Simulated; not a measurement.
Set up this calculation, as the native input.

* Task: relaxation of cell and atoms
* Functional: PBEsol
* Dispersion: D3(BJ)
* Potentials or basis: built-in PAW
* Cutoff: 420 eV (not typed: the program's choice for these potentials)
* k mesh: 7 × 7 × 7
* Occupations: fermi-dirac, width 0.05 eV
* Spin: no spin polarisation

The system is TePb2Se.

```xyz
4
Lattice="2.2471 1.2974 7.3350 -2.2471 1.2974 7.3350 0.0000 -2.5947 7.3350" Properties=species:S:1:pos:R:3 pbc="T T T"
Pb    0.0000    0.0000    5.6179
Pb    0.0000    0.0000   16.3871
Te    0.0000    0.0000   11.0025
Se    0.0000    0.0000    0.0000
```

The cell comes from a database or a generator and needn't be the stable form of this composition.

These files were run (other wordings do the same):

input.yaml

```yaml
crystal:
  lattice:
    - [2.2470990907, 1.2973632649, 7.3349964561]
    - [-2.2470990907, 1.2973632649, 7.3349964561]
    - [0.0, -2.5947265298, 7.3349964561]
  atoms:
    - { symbol: Pb, position: [0.25530263, 0.25530263, 0.25530263] }
    - { symbol: Pb, position: [0.74469737, 0.74469737, 0.74469737] }
    - { symbol: Te, position: [0.5, 0.5, 0.5] }
    - { symbol: Se, position: [0.0, 0.0, 0.0] }
hamiltonian:
  xc: pbesol
  pseudopotentials: { kind: paw }
  dispersion: d3bj
kpoints:
  mp_grid: { grid: [7, 7, 7] }
scf:
  occupations: { method: fermi_dirac, width: 0.05 }
output:
  forces: true
  stress: true
  eigenvalues: true
  write_density: true
  write_potential: true
  elf: true
  volumetric_format: npy
relax:
  f_tol: 0.01
  max_steps: 40
  cell: { stress_tol: 0.05 }
```

Potentials or basis: built-in PAW.

Command:

```console
$ dft run input.yaml --threads 2 --pin off --max-ram 5632MiB --backend cpu --events-out ev --progress --plain --runs-dir out
```

Results of the run:

* Relaxed volume: 29.56 Å³/atom
* Relaxed cell: a = 7.567 Å, b = 7.567 Å, c = 7.567 Å, α = 33.61°, β = 33.61°, γ = 33.61°
* Space group after relaxing (to 0.05 Å): R-3m (No. 166)
* Energy gained by relaxing: 31.2 meV/atom
* Ionic steps: 5
* Pressure after relaxing: 0.0 GPa
* Band gap on the k mesh: 0.37 eV, direct

Caveat: odd divisions of the mesh miss points on the zone boundary, where band edges often lie, so the gap on the mesh can be too wide; the plane-wave basis is chosen anew once the cell has moved, so the energies of steps on either side of that aren't comparable; spin-orbit coupling is left out, which as a rule narrows the gap of such compounds by several tenths of an eV; the PAW data sets come from PBE, with cores solved anew for the run's functional, which leaves a small shift of forces and pressure.

Run time: 36 s on 2 threads of Arm Neoverse V2 (shared host), peak memory 0.54 GiB.
